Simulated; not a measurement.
**AlAs (triplet): SPW92, PBE, r2SCAN, B97M-V, PBE0, B3LYP, wB97M-V over vertical spin and charge gaps, cc-pVTZ**

How well do these functionals follow the top wave-function level for AlAs (triplet) over vertical spin and charge gaps?

Method: cc-pVTZ, all electrons in the functionals; program: unnamed code, Gaussian basis.

Plan: SPW92, PBE, r2SCAN, B97M-V, PBE0, B3LYP, wB97M-V, at charge 0, triplet; charge 0, singlet; charge 0, quintet; charge 1, doublet; charge 1, quartet (not every functional at every point).

24 further runs of the same task are left out: 6 for a known fault of the program, 9 that didn't finish, 9 set aside as unsound or not needed.

### 1 The system

The geometry is a PBE0/def2-TZVP stationary point (not a proven minimum). No spin-orbit coupling is included. The filled d shell of As may be among the frozen orbitals whatever the setting's name suggests; the logs give the count.

2 atoms, charge 0, spin multiplicity 3.

Atoms are counted from 1 here; the program's logs count them from 0.

Bond lengths: Al1–As2 2.305 Å.

No dispersion term is added; B97M-V, wB97M-V hold VV10 nonlocal correlation. B3LYP takes the VWN-RPA correlation.

The geometry shown and the zero of energy belong to the point charge 0, triplet. The yardstick, UCCSDT(Q), and other wave-function levels (R restricted, U unrestricted, valence and pair active spaces) come from earlier runs.

### 2 SPW92, charge 0, triplet

Input file in.yaml:

```yaml
crystal:
  periodic: [false, false, false]
  atoms:
    - {symbol: Al, position_ang: [0.000000, 0.000000, 0.000000]}
    - {symbol: As, position_ang: [0.000000, 0.000000, 2.305200]}
basis:
  gaussian: {orbitals: cc-pVTZ}
magnetization: {spin_polarized: true, initial_magnetization: 2}
hamiltonian: {xc: {name: SPW92}}
```

Launch:

```sh
$ dft run in.yaml --threads 1 --pin off --events-out ev --progress --plain --max-ram 2393MiB
```

The program printed (excerpt; [...] marks lines left out):

```text
Functional definition: SPW92
  name "SPW92"
  cite "Dirac, Proc. Camb. Phil. Soc. 26, 376 (1930) doi:10.1017/S0305004100016108"
  cite "Slater, Phys. Rev. 81, 385 (1951) doi:10.1103/PhysRev.81.385"
  cite "Perdew & Wang, Phys. Rev. B 45, 13244 (1992) doi:10.1103/PhysRevB.45.13244"
[...]
644 factors; their error is unknown
[...]
mean field -67319.75458794 eV, -2473.9553501382 hartree, gradient 1.3e-5 eV, S^2 2.002600; 11 other end points of the search recorded, 0 dependent functions left out
reference -67319.75461281 eV, -2473.9553510523 hartree; 24, 22 occupied and 53, 55 virtual orbitals, 644 factors
Total energy: -67319.75461281 eV, -2473.9553510523 hartree
```

Run time: 11 s. Hardware: 1 thread of Intel Xeon at 2.50GHz, shared host.

From the report: ⟨S²⟩ of the determinant 2.003 (pure triplet: 2.00).

### 3 SPW92, charge 0, quintet

Changes to in.yaml since step 2:

```diff
@@ -7,3 +7,3 @@
   gaussian: {orbitals: cc-pVTZ}
-magnetization: {spin_polarized: true, initial_magnetization: 2}
+magnetization: {spin_polarized: true, initial_magnetization: 4}
 hamiltonian: {xc: {name: SPW92}}
```

The command is unchanged.

The program printed (excerpt; [...] marks lines left out):

```text
Functional definition: SPW92
  name "SPW92"
  cite "Dirac, Proc. Camb. Phil. Soc. 26, 376 (1930) doi:10.1017/S0305004100016108"
  cite "Slater, Phys. Rev. 81, 385 (1951) doi:10.1103/PhysRev.81.385"
  cite "Perdew & Wang, Phys. Rev. B 45, 13244 (1992) doi:10.1103/PhysRevB.45.13244"
[...]
644 factors; their error is unknown
[...]
mean field -67317.41049595 eV, -2473.8692063465 hartree, gradient 2.6e-5 eV, S^2 6.001412; 2 other end points of the search recorded, 0 dependent functions left out
reference -67317.41052050 eV, -2473.8692072487 hartree; 25, 21 occupied and 52, 56 virtual orbitals, 644 factors
Total energy: -67317.41052050 eV, -2473.8692072487 hartree
```

It took 5 s on 1 thread of Intel Xeon at 2.50GHz, shared host.

From the report: ⟨S²⟩ of the determinant 6.001 (pure quintet: 6.00).

From charge 0, triplet: +226.2 kJ/mol.

### 4 PBE, charge 0, triplet

Input file in.yaml:

```yaml
crystal:
  periodic: [false, false, false]
  atoms:
    - {symbol: Al, position_ang: [0.000000, 0.000000, 0.000000]}
    - {symbol: As, position_ang: [0.000000, 0.000000, 2.305200]}
basis:
  gaussian: {orbitals: cc-pVTZ}
magnetization: {spin_polarized: true, initial_magnetization: 2}
hamiltonian: {xc: {name: PBE}}
output: {orbitals: {seedname: orbitals}}
```

Launched as before.

The program printed (excerpt; [...] marks lines left out):

```text
Functional definition: PBE
  name "PBE"
  cite "Perdew, Burke & Ernzerhof, Phys. Rev. Lett. 77, 3865 (1996) doi:10.1103/PhysRevLett.77.3865"
  parent pbe
[...]
644 factors; their error is unknown
[...]
mean field -67425.08634298 eV, -2477.8262207397 hartree, gradient 8.6e-6 eV, S^2 2.006588; 9 other end points of the search recorded, 0 dependent functions left out
reference -67425.08637096 eV, -2477.8262217677 hartree; 24, 22 occupied and 53, 55 virtual orbitals, 644 factors
Total energy: -67425.08637096 eV, -2477.8262217677 hartree
```

Run time: 18 s. Hardware: 1 thread of Intel Xeon at 2.50GHz, shared host.

From the report: ⟨S²⟩ of the determinant 2.007 (pure triplet: 2.00).

### 5 PBE, charge 0, singlet

Changes to in.yaml since step 4:

```diff
@@ -7,3 +7,3 @@
   gaussian: {orbitals: cc-pVTZ}
-magnetization: {spin_polarized: true, initial_magnetization: 2}
+magnetization: {spin_polarized: true, initial_magnetization: 0}
 hamiltonian: {xc: {name: PBE}}
```

The command is unchanged.

The program printed (excerpt; [...] marks lines left out):

```text
Functional definition: PBE
  name "PBE"
  cite "Perdew, Burke & Ernzerhof, Phys. Rev. Lett. 77, 3865 (1996) doi:10.1103/PhysRevLett.77.3865"
  parent pbe
[...]
644 factors; their error is unknown
[...]
mean field -67424.93738642 eV, -2477.8207466868 hartree, gradient 8.2e-6 eV, S^2 1.013547; 16 other end points of the search recorded, 0 dependent functions left out
reference -67424.93741373 eV, -2477.8207476905 hartree; 23, 23 occupied and 54, 54 virtual orbitals, 644 factors
Total energy: -67424.93741373 eV, -2477.8207476905 hartree
```

It took 39 s on 1 thread of Intel Xeon at 2.50GHz, shared host.

From the report: ⟨S²⟩ of the determinant 1.014 (pure singlet: 0.00). The determinant is far from a pure spin state, so its energy mixes those of several spin states (harmless only where they are near-degenerate, as at dissociation).

From charge 0, triplet: +14.4 kJ/mol.

### 6 PBE, charge 0, quintet

Changes to in.yaml since step 5:

```diff
@@ -7,3 +7,3 @@
   gaussian: {orbitals: cc-pVTZ}
-magnetization: {spin_polarized: true, initial_magnetization: 0}
+magnetization: {spin_polarized: true, initial_magnetization: 4}
 hamiltonian: {xc: {name: PBE}}
```

Same command.

The program printed (excerpt; [...] marks lines left out):

```text
Functional definition: PBE
  name "PBE"
  cite "Perdew, Burke & Ernzerhof, Phys. Rev. Lett. 77, 3865 (1996) doi:10.1103/PhysRevLett.77.3865"
  parent pbe
[...]
644 factors; their error is unknown
[...]
mean field -67422.95736296 eV, -2477.7479821668 hartree, gradient 4.3e-5 eV, S^2 6.003111; 1 other end points of the search recorded, 0 dependent functions left out
reference -67422.95739424 eV, -2477.7479833162 hartree; 25, 21 occupied and 52, 56 virtual orbitals, 644 factors
Total energy: -67422.95739424 eV, -2477.7479833162 hartree
```

Wall time 4.9 s (1 thread of Intel Xeon at 2.50GHz, shared host).

From the report: ⟨S²⟩ of the determinant 6.003 (pure quintet: 6.00).

From charge 0, triplet: +205.4 kJ/mol.

### 7 PBE, charge 1, doublet

Changes to in.yaml since step 6:

```diff
@@ -7,3 +7,4 @@
   gaussian: {orbitals: cc-pVTZ}
-magnetization: {spin_polarized: true, initial_magnetization: 4}
+total_charge: 1
+magnetization: {spin_polarized: true, initial_magnetization: 1}
 hamiltonian: {xc: {name: PBE}}
```

The command is unchanged.

The program printed (excerpt; [...] marks lines left out):

```text
Functional definition: PBE
  name "PBE"
  cite "Perdew, Burke & Ernzerhof, Phys. Rev. Lett. 77, 3865 (1996) doi:10.1103/PhysRevLett.77.3865"
  parent pbe
[...]
644 factors; their error is unknown
[...]
mean field -67417.17629281 eV, -2477.5355317576 hartree, gradient 1.0e-5 eV, S^2 1.759484; 7 other end points of the search recorded, 0 dependent functions left out
reference -67417.17632484 eV, -2477.5355329344 hartree; 23, 22 occupied and 54, 55 virtual orbitals, 644 factors
Total energy: -67417.17632484 eV, -2477.5355329344 hartree
```

Run time: 21 s. Hardware: 1 thread of Intel Xeon at 2.50GHz, shared host.

From the report: ⟨S²⟩ of the determinant 1.759 (pure doublet: 0.75). The determinant is far from a pure spin state, so its energy mixes those of several spin states (harmless only where they are near-degenerate, as at dissociation).

From charge 0, triplet: +763.2 kJ/mol.

### 8 PBE, charge 1, quartet

Changes to in.yaml since step 7:

```diff
@@ -8,3 +8,3 @@
 total_charge: 1
-magnetization: {spin_polarized: true, initial_magnetization: 1}
+magnetization: {spin_polarized: true, initial_magnetization: 3}
 hamiltonian: {xc: {name: PBE}}
```

The command is unchanged.

The program printed (excerpt; [...] marks lines left out):

```text
Functional definition: PBE
  name "PBE"
  cite "Perdew, Burke & Ernzerhof, Phys. Rev. Lett. 77, 3865 (1996) doi:10.1103/PhysRevLett.77.3865"
  parent pbe
[...]
644 factors; their error is unknown
[...]
mean field -67417.46167176 eV, -2477.5460192404 hartree, gradient 1.3e-5 eV, S^2 3.753151; 0 other end points of the search recorded, 0 dependent functions left out
reference -67417.46170618 eV, -2477.5460205053 hartree; 24, 21 occupied and 53, 56 virtual orbitals, 644 factors
Total energy: -67417.46170618 eV, -2477.5460205053 hartree
```

Wall time 3.4 s (1 thread of Intel Xeon at 2.50GHz, shared host).

From the report: ⟨S²⟩ of the determinant 3.753 (pure quartet: 3.75).

From charge 0, triplet: +735.7 kJ/mol.

### 9 r2SCAN, charge 0, triplet

Input file in.yaml:

```yaml
crystal:
  periodic: [false, false, false]
  atoms:
    - {symbol: Al, position_ang: [0.000000, 0.000000, 0.000000]}
    - {symbol: As, position_ang: [0.000000, 0.000000, 2.305200]}
basis:
  gaussian: {orbitals: cc-pVTZ}
magnetization: {spin_polarized: true, initial_magnetization: 2}
hamiltonian: {xc: {name: r2SCAN}}
```

The command is unchanged.

The program printed (excerpt; [...] marks lines left out):

```text
Functional definition: r2SCAN
  name "r2SCAN"
  cite "Furness, Kaplan, Ning, Perdew & Sun, J. Phys. Chem. Lett. 11, 8208 (2020) doi:10.1021/acs.jpclett.0c02405"
  cite "Furness, Kaplan, Ning, Perdew & Sun, J. Phys. Chem. Lett. 11, 9248 (2020) doi:10.1021/acs.jpclett.0c03077"
  parent r2scan
[...]
644 factors; their error is unknown
[...]
mean field -67436.83953677 eV, -2478.2581426447 hartree, gradient 1.3e-5 eV, S^2 2.016822; 9 other end points of the search recorded, 0 dependent functions left out
reference -67436.83954886 eV, -2478.2581430891 hartree; 24, 22 occupied and 53, 55 virtual orbitals, 644 factors
Total energy: -67436.83954886 eV, -2478.2581430891 hartree
```

Wall time 27 s (1 thread of Intel Xeon at 2.50GHz, shared host).

From the report: ⟨S²⟩ of the determinant 2.017 (pure triplet: 2.00).

### 10 r2SCAN, charge 0, singlet

Changes to in.yaml since step 9:

```diff
@@ -7,3 +7,4 @@
   gaussian: {orbitals: cc-pVTZ}
-magnetization: {spin_polarized: true, initial_magnetization: 2}
+magnetization: {spin_polarized: true, initial_magnetization: 0}
 hamiltonian: {xc: {name: r2SCAN}}
+output: {forces: true}
```

Same command.

The program printed (excerpt; [...] marks lines left out):

```text
Functional definition: r2SCAN
  name "r2SCAN"
  cite "Furness, Kaplan, Ning, Perdew & Sun, J. Phys. Chem. Lett. 11, 8208 (2020) doi:10.1021/acs.jpclett.0c02405"
  cite "Furness, Kaplan, Ning, Perdew & Sun, J. Phys. Chem. Lett. 11, 9248 (2020) doi:10.1021/acs.jpclett.0c03077"
  parent r2scan
[...]
644 factors; their error is unknown
[...]
mean field -67436.72887429 eV, -2478.2540758735 hartree, gradient 6.1e-6 eV, S^2 1.027397; 18 other end points of the search recorded, 0 dependent functions left out
[...]
reference -67436.72888640 eV, -2478.2540763186 hartree; 23, 23 occupied and 54, 54 virtual orbitals, 644 factors
Total energy: -67436.72888640 eV, -2478.2540763186 hartree
Atom 0 at     0.000000     0.000000     0.000000 Å, force     0.000000    -0.000000     0.160484 eV/Å
Atom 1 at     0.000000     0.000000     2.305200 Å, force    -0.000000     0.000000    -0.160484 eV/Å
Dipole moment:    -0.000000    -0.000000    -0.487118 e Å
```

Wall time 81 s (1 thread of Intel Xeon at 2.50GHz, shared host).

From the report: ⟨S²⟩ of the determinant 1.027 (pure singlet: 0.00). The determinant is far from a pure spin state, so its energy mixes those of several spin states (harmless only where they are near-degenerate, as at dissociation).

From charge 0, triplet: +10.7 kJ/mol.

### 11 r2SCAN, charge 0, quintet

Changes to in.yaml since step 10:

```diff
@@ -7,3 +7,3 @@
   gaussian: {orbitals: cc-pVTZ}
-magnetization: {spin_polarized: true, initial_magnetization: 0}
+magnetization: {spin_polarized: true, initial_magnetization: 4}
 hamiltonian: {xc: {name: r2SCAN}}
```

Same command.

The program printed (excerpt; [...] marks lines left out):

```text
Functional definition: r2SCAN
  name "r2SCAN"
  cite "Furness, Kaplan, Ning, Perdew & Sun, J. Phys. Chem. Lett. 11, 8208 (2020) doi:10.1021/acs.jpclett.0c02405"
  cite "Furness, Kaplan, Ning, Perdew & Sun, J. Phys. Chem. Lett. 11, 9248 (2020) doi:10.1021/acs.jpclett.0c03077"
  parent r2scan
[...]
644 factors; their error is unknown
[...]
mean field -67434.84163353 eV, -2478.1847210550 hartree, gradient 2.6e-5 eV, S^2 6.007357; 3 other end points of the search recorded, 0 dependent functions left out
[...]
reference -67434.84164592 eV, -2478.1847215103 hartree; 25, 21 occupied and 52, 56 virtual orbitals, 644 factors
Total energy: -67434.84164592 eV, -2478.1847215103 hartree
Atom 0 at     0.000000     0.000000     0.000000 Å, force     0.000000    -0.000000    -2.507003 eV/Å
Atom 1 at     0.000000     0.000000     2.305200 Å, force     0.000000     0.000000     2.507003 eV/Å
Dipole moment:     0.000000    -0.000000     0.077776 e Å
```

Wall time 13 s (1 thread of Intel Xeon at 2.50GHz, shared host).

From the report: ⟨S²⟩ of the determinant 6.007 (pure quintet: 6.00).

From charge 0, triplet: +192.8 kJ/mol.

### 12 r2SCAN, charge 1, doublet

Changes to in.yaml since step 11:

```diff
@@ -7,4 +7,4 @@
   gaussian: {orbitals: cc-pVTZ}
-magnetization: {spin_polarized: true, initial_magnetization: 4}
+total_charge: 1
+magnetization: {spin_polarized: true, initial_magnetization: 1}
 hamiltonian: {xc: {name: r2SCAN}}
-output: {forces: true}
```

The command is unchanged.

The program printed (excerpt; [...] marks lines left out):

```text
Functional definition: r2SCAN
  name "r2SCAN"
  cite "Furness, Kaplan, Ning, Perdew & Sun, J. Phys. Chem. Lett. 11, 8208 (2020) doi:10.1021/acs.jpclett.0c02405"
  cite "Furness, Kaplan, Ning, Perdew & Sun, J. Phys. Chem. Lett. 11, 9248 (2020) doi:10.1021/acs.jpclett.0c03077"
  parent r2scan
[...]
644 factors; their error is unknown
[...]
mean field -67428.98977121 eV, -2477.9696690810 hartree, gradient 6.5e-6 eV, S^2 1.772880; 6 other end points of the search recorded, 0 dependent functions left out
reference -67428.98978536 eV, -2477.9696696010 hartree; 23, 22 occupied and 54, 55 virtual orbitals, 644 factors
Total energy: -67428.98978536 eV, -2477.9696696010 hartree
```

Wall time 26 s (1 thread of Intel Xeon at 2.50GHz, shared host).

From the report: ⟨S²⟩ of the determinant 1.773 (pure doublet: 0.75). The determinant is far from a pure spin state, so its energy mixes those of several spin states (harmless only where they are near-degenerate, as at dissociation).

From charge 0, triplet: +757.4 kJ/mol.

### 13 r2SCAN, charge 1, quartet

Changes to in.yaml since step 12:

```diff
@@ -8,3 +8,3 @@
 total_charge: 1
-magnetization: {spin_polarized: true, initial_magnetization: 1}
+magnetization: {spin_polarized: true, initial_magnetization: 3}
 hamiltonian: {xc: {name: r2SCAN}}
```

The command is unchanged.

The program printed (excerpt; [...] marks lines left out):

```text
Functional definition: r2SCAN
  name "r2SCAN"
  cite "Furness, Kaplan, Ning, Perdew & Sun, J. Phys. Chem. Lett. 11, 8208 (2020) doi:10.1021/acs.jpclett.0c02405"
  cite "Furness, Kaplan, Ning, Perdew & Sun, J. Phys. Chem. Lett. 11, 9248 (2020) doi:10.1021/acs.jpclett.0c03077"
  parent r2scan
[...]
644 factors; their error is unknown
[...]
mean field -67429.21384714 eV, -2477.9779037198 hartree, gradient 3.9e-5 eV, S^2 3.758453; 0 other end points of the search recorded, 0 dependent functions left out
reference -67429.21386093 eV, -2477.9779042266 hartree; 24, 21 occupied and 53, 56 virtual orbitals, 644 factors
Total energy: -67429.21386093 eV, -2477.9779042266 hartree
```

It took 7.5 s on 1 thread of Intel Xeon at 2.50GHz, shared host.

From the report: ⟨S²⟩ of the determinant 3.758 (pure quartet: 3.75).

From charge 0, triplet: +735.8 kJ/mol.

(Part 1 of 3 ends here.)
